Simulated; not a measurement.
# MnCoGe (P6_3/mmc): equation of state, part 4 of 4

Aim: the bulk modulus of MnCoGe (P6_3/mmc) from energies at several volumes around the relaxed one, with shape and atoms relaxed at each.

DFT PBE, scalar-relativistic, plane waves, PAW. Earlier steps stand in the parts before.

**5. At 1.040 of the relaxed volume**

Contents of input.yaml:

```yaml
crystal:
  lattice:
    - [4.1273843863, 0.0, 0.0]
    - [-2.0636921932, 3.5744197297, 0.0]
    - [0.0, 0.0, 5.2053070556]
  atoms:
    - { symbol: Mn, position: [0.0, 0.0, 0.0], spin: 3.02 }
    - { symbol: Mn, position: [0.0, 0.0, 0.5], spin: 3.02 }
    - { symbol: Co, position: [0.3333333333, 0.6666666667, 0.75], spin: 0.52 }
    - { symbol: Co, position: [0.6666666667, 0.3333333333, 0.25], spin: 0.52 }
    - { symbol: Ge, position: [0.6666666667, 0.3333333333, 0.75] }
    - { symbol: Ge, position: [0.3333333333, 0.6666666667, 0.25] }
basis:
  ecutwfc: 420
  ecutrho_ratio: 4
kpoints:
  mp_grid: { grid: [12, 12, 8] }
hamiltonian:
  xc: pbe
scf:
  occupations: { method: gaussian, width: 0.05 }
output:
  forces: true
  stress: true
  eigenvalues: true
  populations: true
magnetization:
  spin_polarized: true
relax:
  f_tol: 0.01
  max_steps: 40
  cell: { stress_tol: 0.1, fix: [volume] }
```

Run with:

```sh
> dft run input.yaml --threads 2 --pin off --max-ram 5120MiB --backend cpu --events-out ev --progress --plain --runs-dir out
```

The program printed:

```text
Warning: RAYON_NUM_THREADS=2 ignored (pool sized by the plan → 2); use --threads N
Engine: dft, x86_64-unknown-linux-gnu
Pseudopotentials: kind: paw
Pseudopotential: Mn, paw, valence charge 15, recommended cutoff 420 eV (normal), Mn.paw
Pseudopotential: Co, paw, valence charge 17, recommended cutoff 420 eV (normal), Co.paw
Pseudopotential: Ge, paw, valence charge 14, recommended cutoff 420 eV (normal), Ge.paw
Functional definition: PBE
  parameter kappa = 0.804
  parameter beta = 0.06672455060314922
  exchange = pbe_x(kappa = kappa, mu = beta*pi^2/3)
  correlation = pbe_c(beta = beta)
Crystal: 6 atoms, lattice volume = 76.794 Å³
Basis set: ecut = 420 eV, 1481 PW (Γ), exchange–correlation on 60×60×72 points (8 copies of the dense FFT grid, shifted against one another)
Bands: 60, of which v1, the nominal top of the filled ones, is band 46 counted from 1 (45 counted from 0)
Symmetry: 24 space group operations
Space group: P63/mmc (ITA 194), of the structure as read, at distance tolerance 4.3e-5 Å
Magnetic group: BNS 194.263 (UNI 1493), of the structure as read, at distance tolerance 4.3e-5 Å
k-points: 95 of 1152
Non-local potential: Mn, projectors of the file, l = 0: 3, l = 1: 2, l = 2: 3, l = 3: 1
Non-local potential: Co, projectors of the file, l = 0: 3, l = 1: 2, l = 2: 3, l = 3: 1
Non-local potential: Ge, projectors of the file, l = 0: 2, l = 1: 2, l = 2: 3, l = 3: 1
PAW form: soft (Blöchl's): semilocal exchange-correlation on the pseudo side does not see the compensation charge
PAW one-centre angular grid: Mn, 590 points (default); XC on 64 Gauss nodes
PAW one-centre angular grid: Co, 590 points (default); XC on 64 Gauss nodes
PAW one-centre angular grid: Ge, 590 points (default); XC on 64 Gauss nodes
Initial density: superposition of atomic densities (chi_scale 0.1, normalization cell)
Starting moments: Σ|m| = 7.08 μB on 4 of 6 sites
Initial wavefunctions: pseudopotential atomic-orbital guess
Functional: x = pbe(κ = 0.804, μ = 0.2195149727645171), c = pbe(β = 0.06672455060314922)
iter 1 solved again at ethr=2.08e-3 eV; its pass at ethr=3.10e-3 eV (dr2=1.92e0 eV) is discarded
SCF iter   1: F=—  HF=-26637.267740 eV  |F-HF|=—  |Δ(HF+E_count)|=         —  Δρ=3.33e-2 (↑3.33e-2 ↓3.30e-2)  dr2=1.92e0  dr2_m=1.66e-1  M=6.227 μB ∫|m|=6.696 μB  β_m=0.30  ethr=2.08e-3  ⟨swp⟩=1.5  Hψ=48160  notcnv=0
Mixer restart at iter 1: flushing history
preconditioner: auto → Kerker (q_TF=auto, 2.812 Å⁻¹)  [metal: Δε(μ)=0.016 eV  Ē_g=13.888 eV  σ=0.050 eV  W_gap=0.17  n_scr=22 (ndim 8)  ℏωp=32.8 eV  f_vac=0.000  D(μ)=6.17/eV (n_scr^D=72)]
spin=Collinear: Kerker preconditioning applied to the charge; magnetization (m = ρ↑ − ρ↓) channel mixes plain (no charge-response kernel on spin).
SCF iter   2: F=—  HF=-26637.397108 eV  |F-HF|=—  |Δ(HF+E_count)|=   1.29e-1  Δρ=1.94e-2 (↑1.62e-2 ↓1.94e-2)  dr2=6.89e-1  dr2_m=8.25e-2  M=6.382 μB ∫|m|=6.893 μB  β_m=0.36  ethr=2.08e-3  ⟨swp⟩=2.1  Hψ=15449  notcnv=0
SCF iter   3: F=—  HF=-26638.944986 eV  |F-HF|=—  |Δ(HF+E_count)|=    1.55e0  Δρ=1.69e-2 (↑1.69e-2 ↓1.45e-2)  dr2=6.43e-1  dr2_m=5.00e-2  M=6.427 μB ∫|m|=6.982 μB  β_m=0.39  ethr=7.49e-4  ⟨swp⟩=2.0  Hψ=14682  notcnv=0  defer=756
SCF iter   4: F=—  HF=-26640.330212 eV  |F-HF|=—  |Δ(HF+E_count)|=    1.39e0  Δρ=1.29e-2 (↑1.29e-2 ↓1.13e-2)  dr2=4.98e-1  dr2_m=1.30e-2  M=6.425 μB ∫|m|=7.033 μB  β_m=0.56  ethr=6.99e-4  ⟨swp⟩=2.2  Hψ=15784  notcnv=0  defer=1022
SCF iter   5: F=—  HF=-26640.895671 eV  |F-HF|=—  |Δ(HF+E_count)|=   5.65e-1  Δρ=6.28e-3 (↑6.28e-3 ↓5.59e-3)  dr2=6.61e-2  dr2_m=6.37e-4  M=6.437 μB ∫|m|=7.126 μB  β_m=0.58  ethr=5.41e-4  ⟨swp⟩=3.0  Hψ=19518  notcnv=0  defer=1042
SCF iter   6: F=—  HF=-26640.890476 eV  |F-HF|=—  |Δ(HF+E_count)|=         —  Δρ=4.67e-3 (↑4.58e-3 ↓4.67e-3)  dr2=3.31e-2  dr2_m=1.90e-4  M=6.455 μB ∫|m|=7.148 μB  β_m=0.58  ethr=7.19e-5  ⟨swp⟩=2.0  Hψ=16745  notcnv=0  defer=1041
Mixer restart at iter 6: flushing history
SCF iter   7: F=—  HF=-26640.908845 eV  |F-HF|=—  |Δ(HF+E_count)|=   1.84e-2  Δρ=1.17e-3 (↑9.31e-4 ↓1.17e-3)  dr2=1.49e-3  dr2_m=1.24e-4  M=6.464 μB ∫|m|=7.158 μB  β_m=0.63  ethr=3.59e-5  ⟨swp⟩=2.0  Hψ=21759  notcnv=0  defer=1041
SCF iter   8: F=—  HF=-26640.910588 eV  |F-HF|=—  |Δ(HF+E_count)|=   1.74e-3  Δρ=2.22e-3 (↑2.17e-3 ↓2.22e-3)  dr2=1.01e-2  dr2_m=1.09e-4  M=6.469 μB ∫|m|=7.163 μB  β_m=0.63  ethr=1.62e-6  ⟨swp⟩=2.0  Hψ=21764  notcnv=0  defer=1041
SCF iter   9: F=—  HF=-26640.911216 eV  |F-HF|=—  |Δ(HF+E_count)|=   6.28e-4  Δρ=8.27e-4 (↑5.84e-4 ↓8.27e-4)  dr2=6.45e-4  dr2_m=6.89e-5  M=6.480 μB ∫|m|=7.175 μB  β_m=0.81  ethr=1.62e-6  ⟨swp⟩=2.0  Hψ=21858  notcnv=0  defer=1041
SCF iter  10: F=—  HF=-26640.911624 eV  |F-HF|=—  |Δ(HF+E_count)|=   4.08e-4  Δρ=5.19e-4 (↑4.71e-4 ↓5.19e-4)  dr2=1.78e-4  dr2_m=9.48e-5  M=6.484 μB ∫|m|=7.180 μB  β_m=0.91  ethr=7.01e-7  ⟨swp⟩=2.0  Hψ=20684  notcnv=0  defer=1039
SCF iter  11: F=—  HF=-26640.911592 eV  |F-HF|=—  |Δ(HF+E_count)|=   3.18e-5  Δρ=3.18e-4 (↑3.18e-4 ↓1.51e-4)  dr2=1.16e-4  dr2_m=5.77e-6  M=6.481 μB ∫|m|=7.177 μB  β_m=0.80  ethr=1.94e-7  ⟨swp⟩=2.0  Hψ=20179  notcnv=0  defer=1039
SCF iter  12: F=—  HF=-26640.911571 eV  |F-HF|=—  |Δ(HF+E_count)|=   2.06e-5  Δρ=1.01e-4 (↑9.87e-5 ↓1.01e-4)  dr2=1.96e-5  dr2_m=2.51e-8  M=6.484 μB ∫|m|=7.181 μB  β_m=0.87  ethr=1.26e-7  ⟨swp⟩=2.0  Hψ=16791  notcnv=0  defer=1039
SCF iter  13: F=—  HF=-26640.911577 eV  |F-HF|=—  |Δ(HF+E_count)|=   5.90e-6  Δρ=6.21e-5 (↑4.77e-5 ↓6.21e-5)  dr2=7.30e-6  dr2_m=6.73e-8  M=6.484 μB ∫|m|=7.181 μB  β_m=0.81  ethr=2.13e-8  ⟨swp⟩=2.0  Hψ=15104  notcnv=0  defer=1039
SCF iter  14: F=—  HF=-26640.911577 eV  |F-HF|=—  |Δ(HF+E_count)|=   1.79e-8  Δρ=2.18e-5 (↑2.18e-5 ↓1.98e-5)  dr2=1.09e-6  dr2_m=4.52e-8  M=6.484 μB ∫|m|=7.181 μB  β_m=0.86  ethr=7.94e-9  ⟨swp⟩=2.0  Hψ=15973  notcnv=0  defer=1039
SCF iter  15: F=—  HF=-26640.911577 eV  |F-HF|=—  |Δ(HF+E_count)|=   9.68e-9  Δρ=3.07e-6 (↑2.52e-6 ↓3.07e-6)  dr2=1.84e-8  dr2_m=1.42e-9  M=6.484 μB ∫|m|=7.180 μB  β_m=0.93  ethr=1.18e-9  ⟨swp⟩=1.9  Hψ=13115  notcnv=0  defer=1039
SCF iter  16: F=-26640.911577 eV  HF=-26640.911577 eV  |F-HF|=3.62e-8  |Δ(HF+E_count)|=   6.03e-9  Δρ=4.40e-6 (↑3.23e-6 ↓4.40e-6)  dr2=3.75e-8  dr2_m=2.85e-10  M=6.484 μB ∫|m|=7.180 μB  ethr=2.00e-11  ⟨swp⟩=7.1  Hψ=42809  notcnv=0
SCF 1 converged in 16 iterations: F = -26640.911577 eV  dr2 = 3.75e-8
relax step   1: F+E_penalty+E_count = -26640.91157707 eV  Δ(F+E_penalty+E_count) = +0.000e0 eV  max|allowed force component| = 8.982e-17 eV/Å  Δτ_max = 0.0000 Å  P = -5.646 GPa  Ω = 76.794 Å³  fix = [volume]  reactions: volume -5.646 GPa  (16 SCF iters, dr2 threshold 1.00e-7 eV, accepted)
[... 16 lines left out ...]
relax step   2: F+E_penalty+E_count = -26640.91206698 eV  Δ(F+E_penalty+E_count) = -4.899e-4 eV  max|allowed force component| = 1.989e-16 eV/Å  Δτ_max = 0.0000 Å  P = -5.579 GPa  Ω = 76.794 Å³  energy of the carried Pulay correction = +7.879e-7 eV  fix = [volume]  reactions: volume -5.579 GPa  (8 SCF iters, dr2 threshold 6.00e-7 eV, accepted)
[... 13 lines left out ...]
relax step   3: F+E_penalty+E_count = -26640.91226804 eV  Δ(F+E_penalty+E_count) = -2.011e-4 eV  max|allowed force component| = 7.459e-17 eV/Å  Δτ_max = 0.0000 Å  P = -5.500 GPa  Ω = 76.794 Å³  energy of the carried Pulay correction = +1.700e-6 eV  fix = [volume]  reactions: volume -5.500 GPa  (9 SCF iters, dr2 threshold 2.48e-7 eV, accepted)
[... 13 lines left out ...]
relax step   4: F+E_penalty+E_count = -26640.91226929 eV  Δ(F+E_penalty+E_count) = -1.251e-6 eV  max|allowed force component| = 7.421e-17 eV/Å  Δτ_max = 0.0000 Å  P = -5.499 GPa  Ω = 76.794 Å³  fix = [volume]  reactions: volume -5.499 GPa  stress off target by 5.77e-3 GPa on what of the cell is left free  SCF on the basis re-selected at this cell (its energy is not comparable with the rows above)  (8 SCF iters)
basis re-selected at this cell: Δ(F+E_penalty+E_count) = -1.251e-6 eV, ΔP = +0.001 GPa vs the last step (what re-selecting the basis moved, of the pressure what is left beyond the Pulay correction that the steps carried, after the strain that the cell walked since its last selection, with what the two solves' SCF thresholds leave and, on support functions, any second-order correction that the steps lacked; it is no measure of the basis error at this ecutwfc). This SCF's stress stands 5.77e-3 GPa from its target on what of the cell is left free (relax.cell.stress_tol is 1.00e-1 GPa) and its largest allowed force component is 7.42e-17 eV/Å (relax.f_tol is 1.00e-2 eV/Å): within both
an SCF from ferrimagnetic starting moments (-3.02, 3.02, 0.52, 0.52, 0.00, 0.00 Bohr magnetons, atom by atom) was not made, so that it is not known whether that order lies lower: the deck asks for what bars it, or types moments that do (magnetization.spin_polarized, in the input reference, names some of the keys), or the run goes by scf.lower_state_search: light, the default, which as a rule tries one only behind a close that has lost an order of both signs, or on which an open d or half-filled 4f shell of a PAW file has lost a moment that was set nearer to Hund's than to what is left; or, under a Hubbard U, one that names an f shell that the input leaves bare beside given moments, or a larger moment for a shell of low spin that is given one. standard, with a start from the atoms, tries one behind each close (in a relaxation, ahead of its steps or at their end). To set out from that order, type those moments (crystal.atoms[].spin; where shells were raised to Hund's moment, beside crystal.symmetry.detect: false) under scf.lower_state_search: light. The bands of the close that named these starting moments, or of the one ahead of a search that led to it (under cold or Methfessel-Paxton smearing those of the Gaussian ahead of it) read a cost of +12.13 meV for the turn to them, carried on from a small turn (+12.13 by the pairs of d shells alone)
SCF converged after 8 iterations
Magnetization: 6.4933 μB (49.2467 up, 42.7533 down)
Absolute magnetization: 7.1937 μB (∫|ρ↑−ρ↓|, with the PAW one-centre terms)
Spin contamination: 0.3084 ħ² per cell (⟨S²⟩ above its minimum at these occupations)
Per-site moments (μB) at R_I (Å): [(2.8338115119123866, 1.0770916805734925), (2.833811511912385, 1.0770916805734925), (0.4696452335542026, 0.9813683826410391), (0.4696452335542029, 0.9813683826410391), (-0.0696002966529192, 0.9813683826410391), (-0.06960029665291967, 0.9813683826410391)]
Free energy (F): -26640.912269 eV
Harris-Foulkes:  -26640.912269 eV  (|F-HF|=1.75e-10)
Internal energy: -26640.906620 eV  (E = F + TS)
E sigma→0 (E₀):  -26640.909445 eV
Entropy (-TS):   -0.005649 eV (-0.941 meV/atom)
Fermi energy:    16.681990 eV
--- Per-component energies (eV) ---
  E_band       = -1040.335437
  E_kinetic    = 1746.136542
  E_local      = -13412.796510  (includes V_loc(G=0)·N_el)
  E_nonlocal   = 2245.257182
  E_hartree    = 5718.648465
  E_xc         = -697.140800
  E_vxc        = -831.796085  (∫ρ·V_xc dr)
  E_paw        = -9683.992715  (= ΣΔE_a)
  E_vpaw       = -2224.433663  (= ΣTr[D̂ρ^β])
  E_aug_tail   = 0.000776  (compensation charges beyond the density's cutoff)
  E_ewald      = -12557.019560
  E_smearing   = -0.005649  (= −TS)
  E_closure    = -0.000000  (closes the sum)
  Σ components = -26640.912269   (vs F -26640.912269, Δ=0.00e0)
--- Forces (eV/Å), atoms counted from 1 ---
  atom   1  Mn     0.00000000    -0.00000000     0.00000000
  atom   2  Mn     0.00000000     0.00000000     0.00000000
  atom   3  Co    -0.00000000    -0.00000000    -0.00000000
  atom   4  Co     0.00000000     0.00000000     0.00000000
  atom   5  Ge     0.00000000    -0.00000000     0.00000000
  atom   6  Ge    -0.00000000     0.00000000    -0.00000000
  max |Σ_I F_I| component: 2.31e-18 eV/Å
--- Stress (GPa, compression-positive) ---
       -5.502055      -0.000000      -0.000000
        0.000000      -5.502055       0.000000
       -0.000000       0.000000      -5.493404
  P = ⅓ Tr σ = -5.4992 GPa (-54.992 kbar)
--- Band table (eV; the first three rows and the last of 190) ---
  k-point 0 ↑: bands = ["-78.1978", "-78.1975", "-63.8538", "-63.8275", "-41.5327", "-41.5327", "-41.5314", "-41.5314", "-41.4679", "-41.4636", "-32.6915", "-32.6915", "-32.6674", "-32.6674", "-32.5474", "-32.3125", "-7.8533", "-7.8477", "-7.8306", "-7.8306", "-7.8072", "-7.8072", "-7.7866", "-7.7866", "-7.7853", "-7.7853", "4.5953", "8.1840", "10.9225", "11.9111", "11.9111", "13.1555", "13.5132", "13.5132", "13.5155", "13.5155", "13.6345", "13.6345", "15.3918", "15.4197", "15.4197", "15.4283", "15.4283", "15.7001", "15.7001", "16.0538", "16.4828", "16.4828", "17.2992", "18.7568", "19.5993", "19.7102", "19.7102", "19.7413", "19.7413", "21.0298", "21.0581", "21.0581", "25.2483", "25.2483"]
[... 3 lines left out ...]
--- Relaxed structure (3 steps of the walk, 3 accepted, 1 SCFs on fresh bases) ---
  F+E_penalty+E_count = -26640.91226929 eV   max|allowed force component| = 7.421e-17 eV/Å   (the final SCF, on the basis selected at the relaxed cell)
  cell:  # Å, volume = 76.7939 Å³
    - [4.12067854466903, 2.882072572062479e-11, -2.493514317611861e-34]
    - [-2.0603392723594744, 3.5686123004984593, 3.3387211918450463e-34]
    - [-3.1447295565467453e-34, 3.0464567579046598e-34, 5.222262693689661]
  atoms:
    - { symbol: Mn, position: [6.93479750444046e-36, 4.789414388355121e-35, 0.0] }
    - { symbol: Mn, position: [3.1160734243349266e-36, 3.442391591631753e-35, 0.5000000000000001] }
    - { symbol: Co, position: [0.3333333333333334, 0.6666666666666667, 0.7500000000000001] }
    - { symbol: Co, position: [0.6666666666666669, 0.33333333333333337, 0.25000000000000006] }
    - { symbol: Ge, position: [0.6666666666666669, 0.33333333333333337, 0.7500000000000001] }
    - { symbol: Ge, position: [0.3333333333333334, 0.6666666666666667, 0.25000000000000006] }
--- Löwdin populations: 6 sites ---
  site symbol       q [e]    m [muB]
     0     Mn     14.4334     3.0030
     1     Mn     14.4334     3.0030
     2     Co     16.6335     0.4602
     3     Co     16.6335     0.4602
     4     Ge     14.6140    -0.2010
     5     Ge     14.6140    -0.2010
  spilling = 0.006937 (of n_electrons = 92.000000)
```

Wall time 93 s (2 threads of Intel Xeon 6975P-C (Granite Rapids), shared host); peak memory 0.96 GiB.

Step by step:

```tsv
step	energy from step 1 (meV/atom)	largest force component (eV/Å)	pressure (GPa)	volume (Å³/atom)
1	0.0	0.000	-5.65	12.799
2	-0.1	0.000	-5.58	12.799
3	-0.1	0.000	-5.50	12.799
4	-0.1	0.000	-5.50	12.799
```

Step 1 is the start. Step 4 repeats the geometry before it on a plane-wave basis chosen anew for the final cell, which leaves the energy as it was. The run keeps the 24 symmetry operations that it found, so it can't reach a distortion that breaks them.

This gives: volume 12.799 Å³/atom, pressure -5.50 GPa, no gap, moments in the atoms' spheres Mn 2.83; Co 0.47; Ge -0.07 μB.

**6. The fit**

Energies have the smearing extrapolated to zero and count from the lowest point.

```tsv
volume (Å³/atom)	energy (meV/atom)	pressure (GPa)	gap (eV)	moment of atom 1 (μB)
11.814	10.62	7.07	metal	2.49
12.061	2.63	3.39	metal	2.59
12.307	0.00	0.01	metal	2.67
12.553	2.33	-2.97	metal	2.75
12.799	8.91	-5.50	metal	2.83
```

volume (Å³/atom), energy (meV/atom) and a bar:
```
    11.81       10.6 ##############################
    12.06        2.6 #######
    12.31        0.0 
    12.55        2.3 #######
    12.80        8.9 #########################
```

**7. Results**

The summary covers parts 1 to 4.

```
          quantity           value
                V0  12.310 Å³/atom
                B0         158 GPa
scatter of the fit  0.020 meV/atom
```

**Reading.** A third-order Birch–Murnaghan fit puts the minimum at 12.31 Å³/atom with a bulk modulus of 158 GPa. One per cent of compression takes about 1.6 GPa. The moment on atom 1 grows from 2.49 to 2.83 μB on expansion. These are values at 0 K without zero-point motion.
